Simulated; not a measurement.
# C6H5Cl3Ge: a spread of methods and bases

How do the results and run time of C6H5Cl3Ge respond when the settings are drawn wide?

Computed with an electronic-structure code, Gaussian basis. Level: the settings change from run to run.

## Step 1: The relaxed structure

The geometry comes from an earlier relaxation with PBE0-D4 in a triple-zeta def2 set; it is a stationary point, not always the lowest conformer.

SMILES `[Cl][Ge]([Cl])([Cl])[c]1ccccc1`, 15 atoms, charge 0, spin multiplicity 1.

Atoms are counted from 1 here; the program's logs count them from 0.

Bond lengths: Cl1–Ge2 2.135 Å, Ge2–Cl3 2.137 Å, Ge2–Cl4 2.135 Å, Ge2–C5 1.922 Å, C5–C6 1.391 Å, C5–C10 1.391 Å, C6–C7 1.386 Å, C6–H11 1.084 Å, C7–C8 1.387 Å, C7–H12 1.084 Å, C8–C9 1.387 Å, C8–H13 1.084 Å, C9–C10 1.386 Å, C9–H14 1.084 Å, C10–H15 1.084 Å. Angles: Cl1–Ge2–Cl3 106.8°, Cl1–Ge2–Cl4 108.6°, Cl1–Ge2–C5 111.1°, Cl3–Ge2–Cl4 106.8°, Cl3–Ge2–C5 112.4°, Cl4–Ge2–C5 111.1°, Ge2–C5–C6 119.9°, Ge2–C5–C10 119.9°, C6–C5–C10 120.2°, C5–C6–C7 119.7°, C5–C6–H11 120.4°, C7–C6–H11 119.8°, C6–C7–C8 120.0°, C6–C7–H12 119.8°, C8–C7–H12 120.2°, C7–C8–C9 120.2°, C7–C8–H13 119.9°, C9–C8–H13 119.9° and more.

## Step 2: PBE-QIDH/def2-TZVP

This run has charge +1, multiplicity 2, the search for lower states set to full.

Contents of in.yaml:

```yaml
crystal:
  periodic: [false, false, false]
  atoms:
    - {symbol: Cl, position_ang: [-1.463793, -3.209674, -1.358338]}
    - {symbol: Ge, position_ang: [0.366377, -2.138456, -1.108072]}
    - {symbol: Cl, position_ang: [1.671819, -3.402761, 0.015365]}
    - {symbol: Cl, position_ang: [1.265832, -1.872042, -3.026322]}
    - {symbol: C, position_ang: [0.065021, -0.447293, -0.245443]}
    - {symbol: C, position_ang: [0.909961, 0.625788, -0.509437]}
    - {symbol: C, position_ang: [0.707743, 1.835268, 0.136677]}
    - {symbol: C, position_ang: [-0.334133, 1.972884, 1.042145]}
    - {symbol: C, position_ang: [-1.178004, 0.903383, 1.303679]}
    - {symbol: C, position_ang: [-0.981176, -0.308747, 0.660894]}
    - {symbol: H, position_ang: [1.719352, 0.524342, -1.223934]}
    - {symbol: H, position_ang: [1.363647, 2.672742, -0.070335]}
    - {symbol: H, position_ang: [-0.491552, 2.920455, 1.544411]}
    - {symbol: H, position_ang: [-1.994375, 1.013244, 2.007878]}
    - {symbol: H, position_ang: [-1.648621, -1.139833, 0.860229]}
basis:
  gaussian: {orbitals: def2-TZVP}
total_charge: 1
magnetization: {spin_polarized: true, initial_magnetization: 1}
hamiltonian: {xc: {name: PBE-QIDH}}
scf: {lower_state_search: full}
output: {forces: true}
```

On the command line:

```sh
dft run in.yaml --threads 4 --pin off --events-out ev --progress --plain --max-ram 66560MiB --backend cuda --devices 0, --max-vram 37GiB
```

Log:

```text
Functional definition: PBE-QIDH
  name "PBE-QIDH"
  cite "Brémond, Sancho-García, Pérez-Jiménez & Adamo, J. Chem. Phys. 141, 031101 (2014) doi:10.1063/1.4890314"
  cite "Perdew, Burke & Ernzerhof, Phys. Rev. Lett. 77, 3865 (1996) doi:10.1103/PhysRevLett.77.3865"
  parameter a = 3^(-1/3)
  parameter c = 1/3
  exchange = (1 - a)*pbe_x + a*exact_x
  correlation = (1 - c)*pbe_c + c*(mp2_os + mp2_ss)
2412 factors; integrals over basis functions are off by at most 9.5e-4 eV
mean field evaluation 1: about -100314.1979 eV, gradient 4.3e1 eV
mean field evaluation 2: about -100314.6314 eV, gradient 4.2e1 eV
mean field evaluation 4: about -100325.5915 eV, gradient 7.8e0 eV
mean field evaluation 8: about -100326.2109 eV, gradient 6.6e-1 eV
mean field evaluation 16: about -100326.2220 eV, gradient 7.2e-3 eV
mean field evaluation 32: about -100326.2220 eV, gradient 8.7e-5 eV
mean field evaluation 64: about -100326.1551 eV, gradient 6.3e-2 eV
mean field -100326.22201382 eV, -3686.9206554523 hartree, gradient 8.2e-6 eV, S^2 0.816049; 3 other end points of the search recorded, 0 dependent functions left out
30 core orbitals not correlated: weight in the atoms' cores, before any rotation towards them, 1.000 or more for the frozen orbitals, at most 0.000 for the correlated occupied ones
reference -100326.22203001 eV, -3686.9206560470 hartree; 32, 31 occupied and 313, 314 virtual orbitals, 2412 factors
second order -51.23172835 eV of doubles, -0.00000000 eV of singles
the calculation of the forces begins
Total energy: -100343.29927279 eV, -3687.5482331439 hartree
Atom 0 at    -1.463793    -3.209674    -1.358338 Å, force     0.434959     0.543558     0.198500 eV/Å
Atom 1 at     0.366377    -2.138456    -1.108072 Å, force     0.326796    -1.692511    -0.823176 eV/Å
Atom 2 at     1.671819    -3.402761     0.015365 Å, force    -0.418048     0.608644    -0.196272 eV/Å
Atom 3 at     1.265832    -1.872042    -3.026322 Å, force    -0.283900     0.191042     0.637464 eV/Å
Atom 4 at     0.065021    -0.447293    -0.245443 Å, force     0.070546    -0.213920    -0.074964 eV/Å
Atom 5 at     0.909961     0.625788    -0.509437 Å, force    -0.125300    -2.123524    -0.772635 eV/Å
Atom 6 at     0.707743     1.835268     0.136677 Å, force    -0.634352     1.936059     1.273154 eV/Å
Atom 7 at    -0.334133     1.972884     1.042145 Å, force    -0.074890     0.398554     0.215592 eV/Å
Atom 8 at    -1.178004     0.903383     1.303679 Å, force    -0.058152     2.226407     0.919672 eV/Å
Atom 9 at    -0.981176    -0.308747     0.660894 Å, force     0.724435    -1.695905    -1.296373 eV/Å
Atom 10 at     1.719352     0.524342    -1.223934 Å, force    -0.053798    -0.027209     0.033567 eV/Å
Atom 11 at     1.363647     2.672742    -0.070335 Å, force    -0.073656    -0.046219     0.050095 eV/Å
Atom 12 at    -0.491552     2.920455     1.544411 Å, force     0.027927    -0.162748    -0.084465 eV/Å
Atom 13 at    -1.994375     1.013244     2.007878 Å, force     0.083133     0.031451    -0.047207 eV/Å
Atom 14 at    -1.648621    -1.139833     0.860229 Å, force     0.054301     0.026322    -0.032953 eV/Å
Dipole moment:    -0.414562     2.362124     1.215390 e Å
```

Run time: 30 s. Hardware: 1 × H100 (card shared with other runs) with 4 threads of AMD EPYC 7R13, shared host; peak host memory 3.1 GiB.

Largest force 2.410 eV/Å, ⟨S²⟩ 0.816.

## Step 3: BHLYP/def2-SVPD

This run has relativity set to scalar, the search for lower states set to light.

in.yaml, as its differences from that of step 2:

```diff
@@ -19,7 +19,4 @@
 basis:
-  gaussian: {orbitals: def2-TZVP}
-total_charge: 1
-magnetization: {spin_polarized: true, initial_magnetization: 1}
-hamiltonian: {xc: {name: PBE-QIDH}}
-scf: {lower_state_search: full}
-output: {forces: true}
+  gaussian: {orbitals: def2-SVPD}
+hamiltonian: {xc: {name: BHLYP}, pseudopotentials: {relativity: scalar}}
+scf: {lower_state_search: light}
```

Same command.

Log:

```text
Functional definition: BHLYP
  name "BHLYP"
  cite "Becke, J. Chem. Phys. 98, 1372 (1993) doi:10.1063/1.464304"
  cite "Becke, Phys. Rev. A 38, 3098 (1988) doi:10.1103/PhysRevA.38.3098"
  cite "Lee, Yang & Parr, Phys. Rev. B 37, 785 (1988) doi:10.1103/PhysRevB.37.785"
  parameter a = 0.5
  exchange = (1 - a)*b88_x + a*exact_x
  correlation = lyp_c
2866 factors; their error is unknown
mean field evaluation 1: about -100930.1562 eV, gradient 4.7e1 eV
mean field evaluation 2: about -100930.8586 eV, gradient 4.7e1 eV
mean field evaluation 4: about -100935.8128 eV, gradient 2.2e0 eV
mean field evaluation 8: about -100935.8245 eV, gradient 4.0e-2 eV
mean field evaluation 16: about -100936.6944 eV, gradient 1.1e-4 eV
mean field -100936.69436909 eV, -3709.3551007155 hartree, gradient 6.2e-5 eV, S^2 0.000000; 0 other end points of the search recorded, 0 dependent functions left out
reference -100936.69460374 eV, -3709.3551093385 hartree; 62, 62 occupied and 217, 217 virtual orbitals, 2866 factors
Total energy: -100936.69460374 eV, -3709.3551093385 hartree
Relativity: scalar
```

Run time: 8 s. Hardware: 1 × H100 (card shared with other runs) with 4 threads of AMD EPYC 7R13, shared host.

## Step 4: CCSD(T)/ANO-RCC-VTZP

This run has atoms shaken by 0.08 Å, correlated electrons set to outside_noble_gas.

Contents of in.yaml:

```yaml
crystal:
  periodic: [false, false, false]
  atoms:
    - {symbol: Cl, position_ang: [-1.402155, -3.437675, -1.365633]}
    - {symbol: Ge, position_ang: [0.272542, -2.080643, -1.185823]}
    - {symbol: Cl, position_ang: [1.507597, -3.394272, 0.037648]}
    - {symbol: Cl, position_ang: [1.303281, -2.036370, -2.863443]}
    - {symbol: C, position_ang: [0.080079, -0.386972, -0.263535]}
    - {symbol: C, position_ang: [0.887848, 0.498511, -0.464223]}
    - {symbol: C, position_ang: [0.688098, 1.849340, 0.126929]}
    - {symbol: C, position_ang: [-0.241178, 1.964883, 0.907937]}
    - {symbol: C, position_ang: [-1.154705, 1.016820, 1.328331]}
    - {symbol: C, position_ang: [-0.993941, -0.313184, 0.584876]}
    - {symbol: H, position_ang: [1.780518, 0.399599, -1.280260]}
    - {symbol: H, position_ang: [1.275794, 2.679653, -0.098143]}
    - {symbol: H, position_ang: [-0.525734, 2.926344, 1.603449]}
    - {symbol: H, position_ang: [-1.822170, 0.890169, 2.062716]}
    - {symbol: H, position_ang: [-1.635741, -1.120169, 0.886862]}
basis:
  gaussian: {orbitals: ANO-RCC-VTZP}
hamiltonian: {xc: {name: HF}}
correlation: {method: ccsd_t, electrons: outside_noble_gas}
```

Launched as before.

Log:

```text
Functional definition: HF
  name "HF"
  cite "Fock, Z. Phys. 61, 126 (1930) doi:10.1007/BF01340294"
  parent pbe
  exchange = exact_x
  correlation = 0
2386 factors; integrals over basis functions are off by at most 9.7e-4 eV
mean field evaluation 1: about -100953.4719 eV, gradient 4.5e1 eV
mean field evaluation 2: about -100953.7353 eV, gradient 4.5e1 eV
mean field evaluation 4: about -100959.2882 eV, gradient 7.6e0 eV
mean field evaluation 8: about -100959.4036 eV, gradient 4.4e-1 eV
mean field evaluation 16: about -100953.4727 eV, gradient 4.5e1 eV
mean field -100959.40479513 eV, -3710.1896934787 hartree, gradient 1.2e-6 eV, S^2 0.000000; 0 other end points of the search recorded, 0 dependent functions left out; unrestricted orbitals would lower it
35 core orbitals not correlated: weight in the atoms' cores, before any rotation towards them, 0.997 or more for the frozen orbitals, at most 0.002 for the correlated occupied ones
reference -100959.40479513 eV, -3710.1896934787 hartree; 27, 27 occupied and 333, 333 virtual orbitals, 2386 factors
second order -43.98771844 eV of doubles, -0.00000000 eV of singles
cycle   1  -44.30952788 eV  change   -3.2e-1 eV  update   1.5e-1
cycle   2  -45.41780555 eV  change    -1.1e0 eV  update   4.6e-2
cycle   3  -45.65113590 eV  change   -2.3e-1 eV  update   1.9e-2
cycle   4  -45.63859418 eV  change    1.3e-2 eV  update   5.3e-3
cycle   5  -45.63821801 eV  change    3.8e-4 eV  update   2.5e-3
cycle   6  -45.63975089 eV  change   -1.5e-3 eV  update   6.8e-4
cycle   7  -45.63955865 eV  change    1.9e-4 eV  update   3.0e-4
cycle   8  -45.63955409 eV  change    4.6e-6 eV  update   1.2e-4
cycle   9  -45.63961247 eV  change   -5.8e-5 eV  update   5.9e-5
perturbative correction -2.36864690 eV, -0.0870461679 hartree
Total energy: -101007.41305450 eV, -3711.9539644693 hartree
Relativity: scalar
```

It took 28 s on 1 × H100 (card shared with other runs) with 4 threads of AMD EPYC 7R13, shared host; peak host memory 1.2 GiB.

T1 0.010.

## Step 5: wB97M-V/aug-pcseg-2

This run has finite nuclei, the search for lower states set to light.

Contents of in.yaml:

```yaml
crystal:
  periodic: [false, false, false]
  atoms:
    - {symbol: Cl, position_ang: [-1.463793, -3.209674, -1.358338]}
    - {symbol: Ge, position_ang: [0.366377, -2.138456, -1.108072]}
    - {symbol: Cl, position_ang: [1.671819, -3.402761, 0.015365]}
    - {symbol: Cl, position_ang: [1.265832, -1.872042, -3.026322]}
    - {symbol: C, position_ang: [0.065021, -0.447293, -0.245443]}
    - {symbol: C, position_ang: [0.909961, 0.625788, -0.509437]}
    - {symbol: C, position_ang: [0.707743, 1.835268, 0.136677]}
    - {symbol: C, position_ang: [-0.334133, 1.972884, 1.042145]}
    - {symbol: C, position_ang: [-1.178004, 0.903383, 1.303679]}
    - {symbol: C, position_ang: [-0.981176, -0.308747, 0.660894]}
    - {symbol: H, position_ang: [1.719352, 0.524342, -1.223934]}
    - {symbol: H, position_ang: [1.363647, 2.672742, -0.070335]}
    - {symbol: H, position_ang: [-0.491552, 2.920455, 1.544411]}
    - {symbol: H, position_ang: [-1.994375, 1.013244, 2.007878]}
    - {symbol: H, position_ang: [-1.648621, -1.139833, 0.860229]}
basis:
  gaussian: {orbitals: aug-pcseg-2, nuclear_model: gaussian}
hamiltonian: {xc: {name: wB97M-V}}
scf: {lower_state_search: light}
```

Same command.

Log:

```text
Functional definition: wB97M-V
  name "wB97M-V"
  cite "Mardirossian & Head-Gordon, J. Chem. Phys. 144, 214110 (2016) doi:10.1063/1.4952647"
  cite "Becke, J. Chem. Phys. 107, 8554 (1997) doi:10.1063/1.475007"
  cite "Vydrov & Van Voorhis, J. Chem. Phys. 133, 244103 (2010) doi:10.1063/1.3521275"
  # Of w^i u^j: cxij and so on, Table III.
  parameter omega = 0.3/bohr
  parameter cx = 0.15
  parameter cx01 = 1.007
  parameter cx10 = 0.259
  parameter css00 = 0.443
  parameter css04 = -1.437
  parameter css10 = -4.535
  parameter css20 = -3.390
  parameter css43 = 4.278
  parameter cos00 = 1.000
  parameter cos10 = 1.358
  parameter cos20 = 2.924
  parameter cos21 = -8.812
  parameter cos60 = -1.390
  parameter cos61 = 9.142
  parameter b = 6.0
  parameter c = 0.01
  gx(w, u) = 1 - cx + cx01*u + cx10*w
  gss(w, u) = css00 + css04*u^4 + css10*w + css20*w^2 + css43*w^4*u^3
  gos(w, u) = cos00 + cos10*w + (cos20 + cos21*u)*w^2 + (cos60 + cos61*u)*w^6
  exchange = spin_sum(e_x_unif_sr(omega)*gx(b97_w, b97_u_x)) + cx*exact_x_sr(omega) + exact_x_lr(omega)
  correlation = spin_sum(e_c_pw_mod_same_spin*gss(b97_w, b97_u_same))
      + integral(e_c_pw_mod_opposite_spin*gos(b97_w_opposite, b97_u_opposite)) + vv10(b, c)
2961 factors; their error is unknown
1013 factors; integrals over basis functions are off by at most 3.3e-5 eV
mean field evaluation 1: about -100382.1399 eV, gradient 5.9e1 eV
mean field evaluation 2: about -100384.6821 eV, gradient 5.1e1 eV
mean field evaluation 4: about -100390.3696 eV, gradient 1.6e0 eV
mean field evaluation 8: about -100390.3851 eV, gradient 3.6e-2 eV
mean field evaluation 16: about -100390.6025 eV, gradient 3.9e-4 eV
mean field -100390.60251748 eV, -3689.2865953229 hartree, gradient 4.0e-5 eV, S^2 0.000000; 0 other end points of the search recorded, 5 dependent functions left out
reference -100390.60262673 eV, -3689.2865993377 hartree; 62, 62 occupied and 533, 533 virtual orbitals, 2961 factors
Total energy: -100390.60262673 eV, -3689.2865993377 hartree
```

It took 19 s on 1 × H100 (card shared with other runs) with 4 threads of AMD EPYC 7R13, shared host; peak host memory 1.3 GiB.

## Step 6: r2SCAN/def2-TZVPP

Set apart from the defaults: high accuracy.

in.yaml, as its differences from that of step 5:

```diff
@@ -19,4 +19,5 @@
 basis:
-  gaussian: {orbitals: aug-pcseg-2, nuclear_model: gaussian}
-hamiltonian: {xc: {name: wB97M-V}}
-scf: {lower_state_search: light}
+  gaussian: {orbitals: def2-TZVPP}
+hamiltonian: {xc: {name: r2SCAN}}
+accuracy: high
+output: {forces: true}
```

The command is unchanged.

Log:

```text
Functional definition: r2SCAN
  name "r2SCAN"
  cite "Furness, Kaplan, Ning, Perdew & Sun, J. Phys. Chem. Lett. 11, 8208 (2020) doi:10.1021/acs.jpclett.0c02405"
  cite "Furness, Kaplan, Ning, Perdew & Sun, J. Phys. Chem. Lett. 11, 9248 (2020) doi:10.1021/acs.jpclett.0c03077"
  parent r2scan
  parameter k0 = 0.174
  parameter k1 = 0.065
  parameter a1 = 4.9479
  exchange = r2scan_x(k0 = k0, k1 = k1, a1 = a1)
  correlation = r2scan_c
7287 factors; integrals over basis functions are off by at most 1.9e-7 eV
mean field evaluation 1: about -100376.7095 eV, gradient 7.7e1 eV
mean field evaluation 2: about -100292.7356 eV, gradient 1.7e2 eV
mean field evaluation 4: about -100390.4024 eV, gradient 1.3e1 eV
mean field evaluation 8: about -100390.8176 eV, gradient 2.9e-1 eV
mean field evaluation 16: about -100390.8169 eV, gradient 7.1e-4 eV
mean field -100390.81688853 eV, -3689.2944733138 hartree, gradient 2.3e-8 eV, S^2 0.000000; 0 other end points of the search recorded, 0 dependent functions left out
the calculation of the forces begins
reference -100390.81688951 eV, -3689.2944733498 hartree; 62, 62 occupied and 368, 368 virtual orbitals, 7287 factors
Total energy: -100390.81688951 eV, -3689.2944733498 hartree
Atom 0 at    -1.463793    -3.209674    -1.358338 Å, force    -0.075232    -0.044284    -0.012372 eV/Å
Atom 1 at     0.366377    -2.138456    -1.108072 Å, force    -0.002162     0.005188    -0.000503 eV/Å
Atom 2 at     1.671819    -3.402761     0.015365 Å, force     0.059609    -0.057807     0.051192 eV/Å
Atom 3 at     1.265832    -1.872042    -3.026322 Å, force     0.035395     0.009459    -0.080035 eV/Å
Atom 4 at     0.065021    -0.447293    -0.245443 Å, force     0.007727    -0.094708    -0.063806 eV/Å
Atom 5 at     0.909961     0.625788    -0.509437 Å, force     0.161807    -0.007902    -0.133729 eV/Å
Atom 6 at     0.707743     1.835268     0.136677 Å, force     0.096128     0.146675    -0.019460 eV/Å
Atom 7 at    -0.334133     1.972884     1.042145 Å, force    -0.026266     0.165319     0.088955 eV/Å
Atom 8 at    -1.178004     0.903383     1.303679 Å, force    -0.126066     0.035992     0.118236 eV/Å
Atom 9 at    -0.981176    -0.308747     0.660894 Å, force    -0.134320    -0.152810     0.049318 eV/Å
Atom 10 at     1.719352     0.524342    -1.223934 Å, force     0.002016    -0.001394     0.001732 eV/Å
Atom 11 at     1.363647     2.672742    -0.070335 Å, force     0.001267     0.000047    -0.001822 eV/Å
Atom 12 at    -0.491552     2.920455     1.544411 Å, force     0.000300    -0.000435     0.000341 eV/Å
Atom 13 at    -1.994375     1.013244     2.007878 Å, force    -0.001813    -0.001263    -0.000149 eV/Å
Atom 14 at    -1.648621    -1.139833     0.860229 Å, force     0.001609    -0.002076     0.002102 eV/Å
Dipole moment:    -0.120386     0.660606     0.332539 e Å
```

Run time: 18 s. Hardware: 1 × H100 (card shared with other runs) with 4 threads of AMD EPYC 7R13, shared host; peak host memory 1.8 GiB.

Largest force 0.210 eV/Å, dipole 3.60 D.

## Step 7: r2SCANh/def2-mTZVPP

Options: density fitting with cc-pVTZ-jkfit, finite nuclei, D3(BJ) with three-body dispersion, the search for lower states set to light.

in.yaml, as its differences from that of step 6:

```diff
@@ -19,5 +19,5 @@
 basis:
-  gaussian: {orbitals: def2-TZVPP}
-hamiltonian: {xc: {name: r2SCAN}}
-accuracy: high
+  gaussian: {orbitals: def2-mTZVPP, fitting: {mean_field: cc-pVTZ-jkfit}, nuclear_model: gaussian}
+hamiltonian: {xc: {name: r2SCANh}, dispersion: d3bjatm}
+scf: {lower_state_search: light}
 output: {forces: true}
```

On the command line:

```sh
dft run in.yaml --threads 4 --pin off --events-out ev --progress --plain --max-ram 66560MiB --backend cpu
```

Log:

```text
Functional definition: r2SCANh
  name "r2SCANh"
  cite "Bursch, Neugebauer, Ehlert & Grimme, J. Chem. Phys. 156, 134105 (2022) doi:10.1063/5.0086040"
  cite "Furness, Kaplan, Ning, Perdew & Sun, J. Phys. Chem. Lett. 11, 8208 (2020) doi:10.1021/acs.jpclett.0c02405"
  cite "Furness, Kaplan, Ning, Perdew & Sun, J. Phys. Chem. Lett. 11, 9248 (2020) doi:10.1021/acs.jpclett.0c03077"
  parent r2scan
  parameter a = 0.1
  parameter k0 = 0.174
  parameter k1 = 0.065
  parameter a1 = 4.9479
  exchange = (1 - a)*r2scan_x(k0 = k0, k1 = k1, a1 = a1) + a*exact_x
  correlation = r2scan_c
1194 factors; integrals over basis functions are off by at most 2.0e-1 eV
mean field evaluation 1: about -100377.3519 eV, gradient 7.0e1 eV
mean field evaluation 2: about -100361.9917 eV, gradient 1.1e2 eV
mean field evaluation 4: about -100389.0661 eV, gradient 5.1e0 eV
mean field evaluation 8: about -100389.1302 eV, gradient 3.3e-1 eV
mean field evaluation 16: about -100389.1303 eV, gradient 7.4e-5 eV
mean field -100389.13034978 eV, -3689.2324941578 hartree, gradient 2.5e-5 eV, S^2 0.000000; 0 other end points of the search recorded, 0 dependent functions left out
the calculation of the forces begins
reference -100389.13036146 eV, -3689.2324945871 hartree; 62, 62 occupied and 194, 194 virtual orbitals, 1194 factors
Total energy: -100389.32898020 eV, -3689.2397936912 hartree
Atom 0 at    -1.463793    -3.209674    -1.358338 Å, force    -0.119000    -0.065036    -0.013086 eV/Å
Atom 1 at     0.366377    -2.138456    -1.108072 Å, force    -0.013856     0.073068     0.034113 eV/Å
Atom 2 at     1.671819    -3.402761     0.015365 Å, force     0.088265    -0.083929     0.077502 eV/Å
Atom 3 at     1.265832    -1.872042    -3.026322 Å, force     0.057732     0.021371    -0.121132 eV/Å
Atom 4 at     0.065021    -0.447293    -0.245443 Å, force    -0.002311    -0.030612    -0.028949 eV/Å
Atom 5 at     0.909961     0.625788    -0.509437 Å, force     0.109389    -0.001004    -0.086138 eV/Å
Atom 6 at     0.707743     1.835268     0.136677 Å, force     0.056326     0.086696    -0.010420 eV/Å
Atom 7 at    -0.334133     1.972884     1.042145 Å, force    -0.016447     0.101060     0.053479 eV/Å
Atom 8 at    -1.178004     0.903383     1.303679 Å, force    -0.073615     0.021508     0.070209 eV/Å
Atom 9 at    -0.981176    -0.308747     0.660894 Å, force    -0.090396    -0.098200     0.037287 eV/Å
Atom 10 at     1.719352     0.524342    -1.223934 Å, force    -0.014080     0.009636     0.015562 eV/Å
Atom 11 at     1.363647     2.672742    -0.070335 Å, force    -0.016054    -0.023770     0.002886 eV/Å
Atom 12 at    -0.491552     2.920455     1.544411 Å, force     0.004685    -0.025836    -0.012859 eV/Å
Atom 13 at    -1.994375     1.013244     2.007878 Å, force     0.020203    -0.005642    -0.019786 eV/Å
Atom 14 at    -1.648621    -1.139833     0.860229 Å, force     0.009159     0.020691     0.001333 eV/Å
Dipole moment:    -0.120970     0.670464     0.339478 e Å
```

Wall time 13 s (4 threads of AMD EPYC 7R13, shared host).

Largest force 0.144 eV/Å, dipole 3.66 D.

[end of part 1 of 2]
